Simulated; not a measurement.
# GaFe2: a listed cell, distorted in several ways

A set of self-consistent runs on GaFe2 under further strains and shifts, swapped elements, other functionals, to map its energy surface near the listed cell.

Program: an electronic-structure code. Level of theory: DFT PBE, scalar-relativistic, plane waves, PAW. These are calculated values, not measurements.

2 further runs of the same task are left out: 2 that didn't finish.

### Step 1. The system as given

The structure is trigonal, space group P-3m1 (No. 164). Conventional cell: a = 2.653 Å, b = 2.653 Å, c = 6.339 Å, α = 90.00°, β = 90.00°, γ = 120.00°. Around Ga (site symmetry -3m) lie 6 Fe at 2.61 Å and 6 Ga at 2.65 Å. Fe (site symmetry 3m) has 9 Fe at 2.61 to 2.65 Å and 3 Ga at 2.61 Å as nearest neighbours.

Coordinates:

```cif
data_structure
_symmetry_space_group_name_H-M 'P-3m1'
_symmetry_Int_Tables_number 164
_cell_length_a 2.6530
_cell_length_b 2.6530
_cell_length_c 6.3391
_cell_angle_alpha 90.000
_cell_angle_beta 90.000
_cell_angle_gamma 120.000
_cell_volume 38.64
loop_
_atom_site_label
_atom_site_type_symbol
_atom_site_symmetry_multiplicity
_atom_site_Wyckoff_symbol
_atom_site_fract_x
_atom_site_fract_y
_atom_site_fract_z
_atom_site_occupancy
Ga1 Ga 1 a 0.00000 0.00000 0.00000 1
Fe1 Fe 2 d 0.33333 0.66667 0.66656 1
```

The structure comes from the Materials Project (structure only).

### Step 2. The listed cell as it stands

input.yaml

```yaml
crystal:
  lattice:
    - [2.6530157812, 0.0, 0.0]
    - [-1.3265078906, 2.2975790632, 0.0]
    - [0.0, 0.0, 6.339092]
  atoms:
    - { symbol: Ga, position: [0.0, 0.0, 0.0] }
    - { symbol: Fe, position: [0.33333333, 0.66666667, 0.66656], spin: 4.0 }
    - { symbol: Fe, position: [0.66666667, 0.33333333, 0.33344], spin: 4.0 }
basis:
  ecutwfc: 420
kpoints:
  mp_grid: { grid: [18, 18, 8] }
hamiltonian:
  xc: pbe
scf:
  occupations: { method: gaussian, width: 0.1 }
output:
  forces: true
  stress: true
  eigenvalues: true
  populations: true
magnetization:
  spin_polarized: true
```

Launch:

```sh
$ dft run input.yaml --threads 1 --pin off --max-ram 2560MiB --backend cpu --events-out ev --progress --plain --runs-dir out
```

What it wrote, shortened:

```text
Warning: RAYON_NUM_THREADS=1 ignored (pool sized by the plan → 1); use --threads N
[...]
Pseudopotentials: kind: paw
Pseudopotential: Ga, paw, valence charge 13, recommended cutoff 420 eV (normal), Ga.paw
Pseudopotential: Fe, paw, valence charge 16, recommended cutoff 420 eV (normal), Fe.paw
Functional definition: PBE
[...]
Crystal: 3 atoms, lattice volume = 38.640 Å³
Basis set: ecut = 420 eV, 771 PW (Γ), exchange–correlation on 36×36×90 points (8 copies of the dense FFT grid, shifted against one another)
Bands: 32, of which v1, the nominal top of the filled ones, is band 23 counted from 1 (22 counted from 0)
Symmetry: 12 space group operations
Space group: P-3m1 (ITA 164), of the structure as read, at distance tolerance 3.4e-5 Å
Magnetic group: BNS 164.85 (UNI 1315), of the structure as read, at distance tolerance 3.4e-5 Å
k-points: 266 of 2592
[...]
Starting moments: Σ|m| = 8 μB on 2 of 3 sites
[...]
SCF iter   1: F=—  HF=-12743.688710 eV  |F-HF|=—  |Δ(HF+E_count)|=         —  Δρ=1.25e-1 (↑1.25e-1 ↓7.48e-2)  dr2=1.70e0  dr2_m=3.33e0  M=5.069 μB ∫|m|=5.336 μB  β_m=0.30  ethr=3.10e-3  ⟨swp⟩=5.3  Hψ=60708  notcnv=0
[...]
spin=Collinear: Kerker preconditioning applied to the charge; magnetization (m = ρ↑ − ρ↓) channel mixes plain (no charge-response kernel on spin).
[...]
SCF iter  13: F=-12743.703205 eV  HF=-12743.703205 eV  |F-HF|=3.30e-9  |Δ(HF+E_count)|=   3.19e-8  Δρ=1.53e-6 (↑1.45e-6 ↓1.53e-6)  dr2=2.80e-9  dr2_m=3.16e-11  M=4.803 μB ∫|m|=5.187 μB  ethr=7.31e-11  ⟨swp⟩=7.5  Hψ=79793  notcnv=0
[...]
SCF converged after 13 iterations
Magnetization: 4.8033 μB (24.9017 up, 20.0983 down)
Absolute magnetization: 5.1857 μB (∫|ρ↑−ρ↓|, with the PAW one-centre terms)
Spin contamination: 0.1319 ħ² per cell (⟨S²⟩ above its minimum at these occupations)
Per-site moments (μB) at R_I (Å): [(-0.05885409615494584, 1.0767688782664848), (2.475260944563015, 1.0760914311620493), (2.4752609445630154, 1.0760914311620493)]
Free energy (F): -12743.703205 eV
[...]
E sigma→0 (E₀):  -12743.696828 eV
Entropy (-TS):   -0.012754 eV (-4.251 meV/atom)
Fermi energy:    16.039040 eV
[...]
--- Forces (eV/Å), atoms counted from 1 ---
  atom   1  Ga    -0.00000000    -0.00000000     0.00000000
  atom   2  Fe    -0.00000000    -0.00000000     0.02631975
  atom   3  Fe     0.00000000     0.00000000    -0.02631975
[...]
--- Stress (GPa, compression-positive) ---
        0.015379       0.000000      -0.000000
        0.000000       0.015379       0.000000
       -0.000000       0.000000       0.410557
  P = ⅓ Tr σ = 0.1471 GPa (1.471 kbar)
--- Band table (eV; the first three rows and the last of 532) ---
[...]
--- Löwdin populations: 3 sites ---
  site symbol       q [e]    m [muB]
     0     Ga     13.4556    -0.1384
     1     Fe     15.6021     2.5075
     2     Fe     15.6021     2.5075
  spilling = 0.007559 (of n_electrons = 45.000000)
```

Wall time 2 min (1 thread of Intel Xeon at 2.50GHz (Skylake/Cascade Lake), shared host); peak memory 0.76 GiB.

By site:

```tsv
atom	moment in the atom's sphere (μB)	Löwdin electrons
Ga1	-0.06	13.46
Fe2	2.48	15.60
Fe3	2.48	15.60
```

The Löwdin counts miss 0.34 of the 45 electrons, which the atomic orbitals do not span, so they are no charges.

### Step 3. A distortion of lower symmetry

The change: strain xx, yy, zz, yz, xz, xy = +4.5, +4.5, -4.5, +0.0, +0.0, +0.0 %; atoms moved by 0.06 Å root mean square, at most 0.08 Å.

input.yaml

```yaml
crystal:
  lattice:
    - [2.7730382152, 0.0, 0.0]
    - [-1.3865191076, 2.40152154, 0.0]
    - [0.0, 0.0, 6.0553542421]
  atoms:
    - { symbol: Ga, position: [0.0, 0.0, 0.0123075068] }
    - { symbol: Fe, position: [0.3333333333, 0.6666666667, 0.6649642624], spin: 2.72 }
    - { symbol: Fe, position: [0.6666666667, 0.3333333333, 0.3227282308], spin: 2.72 }
basis:
  ecutwfc: 420
kpoints:
  mp_grid: { grid: [18, 18, 8] }
hamiltonian:
  xc: pbe
scf:
  occupations: { method: gaussian, width: 0.1 }
output:
  forces: true
  stress: true
  eigenvalues: true
  populations: true
magnetization:
  spin_polarized: true
```

Launch:

```sh
$ dft run input.yaml --threads 1 --pin off --max-ram 2560MiB --backend cpu --events-out ev --progress --plain --runs-dir out
```

What it wrote:

```text
Warning: RAYON_NUM_THREADS=1 ignored (pool sized by the plan → 1); use --threads N
Engine: dft, x86_64-unknown-linux-gnu
Pseudopotentials: kind: paw
Pseudopotential: Ga, paw, valence charge 13, recommended cutoff 420 eV (normal), Ga.paw
Pseudopotential: Fe, paw, valence charge 16, recommended cutoff 420 eV (normal), Fe.paw
Functional definition: PBE
  parameter kappa = 0.804
  parameter beta = 0.06672455060314922
  exchange = pbe_x(kappa = kappa, mu = beta*pi^2/3)
  correlation = pbe_c(beta = beta)
Crystal: 3 atoms, lattice volume = 40.326 Å³
Basis set: ecut = 420 eV, 789 PW (Γ), exchange–correlation on 40×40×90 points (8 copies of the dense FFT grid, shifted against one another)
Bands: 31, of which v1, the nominal top of the filled ones, is band 23 counted from 1 (22 counted from 0)
Symmetry: 6 space group operations
Space group: P3m1 (ITA 156), of the structure as read, at distance tolerance 3.4e-5 Å
Magnetic group: BNS 156.49 (UNI 1279), of the structure as read, at distance tolerance 3.4e-5 Å
k-points: 266 of 2592 (time reversal used)
Non-local potential: Ga, projectors of the file, l = 0: 2, l = 1: 2, l = 2: 3, l = 3: 1
Non-local potential: Fe, projectors of the file, l = 0: 3, l = 1: 2, l = 2: 3, l = 3: 1
PAW form: soft (Blöchl's): semilocal exchange-correlation on the pseudo side does not see the compensation charge
PAW one-centre angular grid: Ga, 590 points (default); XC on 64 Gauss nodes
PAW one-centre angular grid: Fe, 590 points (default); XC on 64 Gauss nodes
Initial density: superposition of atomic densities (chi_scale 0.1, normalization cell)
Starting moments: Σ|m| = 5.44 μB on 2 of 3 sites
Initial wavefunctions: pseudopotential atomic-orbital guess
Functional: x = pbe(κ = 0.804, μ = 0.2195149727645171), c = pbe(β = 0.06672455060314922)
iter 1 solved again at ethr=3.09e-3 eV; its pass at ethr=3.10e-3 eV (dr2=1.39e0 eV) is discarded
SCF iter   1: F=—  HF=-12742.913150 eV  |F-HF|=—  |Δ(HF+E_count)|=         —  Δρ=4.50e-2 (↑2.82e-2 ↓4.50e-2)  dr2=1.39e0  dr2_m=1.46e-1  M=4.945 μB ∫|m|=5.220 μB  β_m=0.30  ethr=3.09e-3  ⟨swp⟩=1.0  Hψ=78154  notcnv=0
Mixer restart at iter 1: flushing history
preconditioner: auto → Kerker (q_TF=auto, 2.779 Å⁻¹)  [metal: Δε(μ)=0.001 eV  Ē_g=11.515 eV  σ=0.100 eV  W_gap=0.00  n_scr=10 (ndim 8)  ℏωp=31.5 eV  f_vac=0.000  D(μ)=4.74/eV (n_scr^D=56)]
spin=Collinear: Kerker preconditioning applied to the charge; magnetization (m = ρ↑ − ρ↓) channel mixes plain (no charge-response kernel on spin).
SCF iter   2: F=—  HF=-12742.703281 eV  |F-HF|=—  |Δ(HF+E_count)|=   2.10e-1  Δρ=2.65e-2 (↑1.64e-2 ↓2.65e-2)  dr2=6.17e-1  dr2_m=1.14e-1  M=4.986 μB ∫|m|=5.307 μB  β_m=0.42  ethr=3.09e-3  ⟨swp⟩=2.5  Hψ=24276  notcnv=0
SCF iter   3: F=—  HF=-12743.148709 eV  |F-HF|=—  |Δ(HF+E_count)|=   4.45e-1  Δρ=1.39e-2 (↑1.26e-2 ↓1.39e-2)  dr2=4.99e-1  dr2_m=3.11e-2  M=4.883 μB ∫|m|=5.256 μB  β_m=0.71  ethr=1.37e-3  ⟨swp⟩=2.0  Hψ=22651  notcnv=0  defer=623
SCF iter   4: F=—  HF=-12743.472732 eV  |F-HF|=—  |Δ(HF+E_count)|=   3.24e-1  Δρ=1.14e-2 (↑1.14e-2 ↓7.97e-3)  dr2=3.17e-1  dr2_m=7.14e-3  M=4.773 μB ∫|m|=5.189 μB  β_m=0.86  ethr=1.11e-3  ⟨swp⟩=2.0  Hψ=21137  notcnv=0  defer=1233
SCF iter   5: F=—  HF=-12743.514656 eV  |F-HF|=—  |Δ(HF+E_count)|=   4.19e-2  Δρ=1.06e-2 (↑5.39e-3 ↓1.06e-2)  dr2=6.52e-2  dr2_m=6.51e-3  M=4.708 μB ∫|m|=5.141 μB  β_m=0.69  ethr=7.04e-4  ⟨swp⟩=2.4  Hψ=25419  notcnv=0  defer=1241
SCF iter   6: F=—  HF=-12743.500605 eV  |F-HF|=—  |Δ(HF+E_count)|=         —  Δρ=6.33e-3 (↑1.55e-3 ↓6.33e-3)  dr2=1.11e-2  dr2_m=4.43e-3  M=4.703 μB ∫|m|=5.145 μB  β_m=0.69  ethr=1.45e-4  ⟨swp⟩=2.1  Hψ=30916  notcnv=0  defer=1217
Mixer restart at iter 6: flushing history
SCF iter   7: F=—  HF=-12743.504549 eV  |F-HF|=—  |Δ(HF+E_count)|=   3.94e-3  Δρ=3.59e-3 (↑3.59e-3 ↓2.88e-3)  dr2=6.79e-4  dr2_m=3.67e-3  M=4.737 μB ∫|m|=5.181 μB  β_m=0.84  ethr=2.47e-5  ⟨swp⟩=2.2  Hψ=27805  notcnv=0  defer=1217
[... 11 lines left out ...]
SCF iter  18: F=—  HF=-12743.382836 eV  |F-HF|=—  |Δ(HF+E_count)|=         —  Δρ=1.26e-3 (↑1.26e-3 ↓1.25e-3)  dr2=1.03e-3  dr2_m=3.14e-4  M=0.432 μB ∫|m|=4.762 μB  ethr=1.18e-5  ⟨swp⟩=2.2  Hψ=22132  notcnv=0  defer=1227
Mixer restart at iter 18: flushing history
SCF iter  19: F=—  HF=-12743.503862 eV  |F-HF|=—  |Δ(HF+E_count)|=         —  Δρ=8.08e-5 (↑1.81e-5 ↓8.08e-5)  dr2=2.46e-6  dr2_m=5.57e-7  M=4.752 μB ∫|m|=5.201 μB  β_m=0.81  ethr=1.62e-8  ⟨swp⟩=4.2  Hψ=37492  notcnv=0  defer=516
SCF iter  20: F=—  HF=-12743.503863 eV  |F-HF|=—  |Δ(HF+E_count)|=   1.03e-6  Δρ=5.38e-5 (↑5.38e-5 ↓2.10e-5)  dr2=8.20e-7  dr2_m=2.64e-7  M=4.752 μB ∫|m|=5.201 μB  β_m=0.76  ethr=5.46e-9  ⟨swp⟩=2.1  Hψ=28883  notcnv=0  defer=515
SCF iter  21: F=—  HF=-12743.503863 eV  |F-HF|=—  |Δ(HF+E_count)|=   3.24e-7  Δρ=3.29e-5 (↑9.45e-6 ↓3.29e-5)  dr2=7.39e-7  dr2_m=6.55e-8  M=4.752 μB ∫|m|=5.201 μB  β_m=0.76  ethr=1.82e-9  ⟨swp⟩=2.0  Hψ=27464  notcnv=0  defer=515
SCF iter  22: F=—  HF=-12743.503863 eV  |F-HF|=—  |Δ(HF+E_count)|=   3.89e-9  Δρ=9.55e-6 (↑5.31e-6 ↓9.55e-6)  dr2=4.09e-8  dr2_m=4.82e-9  M=4.752 μB ∫|m|=5.201 μB  β_m=0.66  ethr=1.64e-9  ⟨swp⟩=2.3  Hψ=21581  notcnv=0  defer=515
SCF iter  23: F=—  HF=-12743.503863 eV  |F-HF|=—  |Δ(HF+E_count)|=   2.51e-8  Δρ=6.46e-6 (↑1.11e-6 ↓6.46e-6)  dr2=1.17e-8  dr2_m=3.86e-9  M=4.752 μB ∫|m|=5.201 μB  β_m=0.76  ethr=9.09e-11  ⟨swp⟩=2.1  Hψ=20387  notcnv=0  defer=515
SCF iter  24: F=-12743.503863 eV  HF=-12743.503863 eV  |F-HF|=1.16e-8  |Δ(HF+E_count)|=   2.34e-9  Δρ=4.28e-6 (↑1.43e-6 ↓4.28e-6)  dr2=1.34e-8  dr2_m=9.73e-10  M=4.752 μB ∫|m|=5.201 μB  ethr=2.60e-11  ⟨swp⟩=5.7  Hψ=57937  notcnv=0
SCF 1 converged in 24 iterations: F = -12743.503863 eV  dr2 = 1.34e-8
Initial density: read from a saved state, or passed on in memory by an earlier SCF of this step, an earlier step, the calling program or the single point that the run made first
Starting moments: Σ|m| = 5.44 μB on 2 of 3 sites; this step starts from the density that it was given
Initial wavefunctions: those read from a saved state, or passed on in memory by an earlier step or the calling program
iter 1 solved again at ethr=2.99e-11 eV; its pass at ethr=2.22e-6 eV (dr2=1.34e-8 eV) is discarded
SCF iter   1: F=—  HF=-12743.503863 eV  |F-HF|=—  |Δ(HF+E_count)|=         —  Δρ=4.28e-6 (↑1.43e-6 ↓4.28e-6)  dr2=1.34e-8  dr2_m=9.75e-10  M=4.752 μB ∫|m|=5.201 μB  ethr=2.99e-11  ⟨swp⟩=1.0  Hψ=76801  notcnv=0
preconditioner: auto → Kerker (q_TF=auto, 2.779 Å⁻¹)  [metal: Δε(μ)=0.001 eV  Ē_g=12.091 eV  σ=0.100 eV  W_gap=0.01  n_scr=10 (ndim 8)  ℏωp=31.5 eV  f_vac=0.000  D(μ)=4.40/eV (n_scr^D=50)]
spin=Collinear: Kerker preconditioning applied to the charge; magnetization (m = ρ↑ − ρ↓) channel mixes plain (no charge-response kernel on spin).
```

Wall time 6.8 min (1 thread of Intel Xeon at 2.50GHz (Skylake/Cascade Lake), shared host).

It was stopped at the time limit.

(Continued in part 2 of 2.)
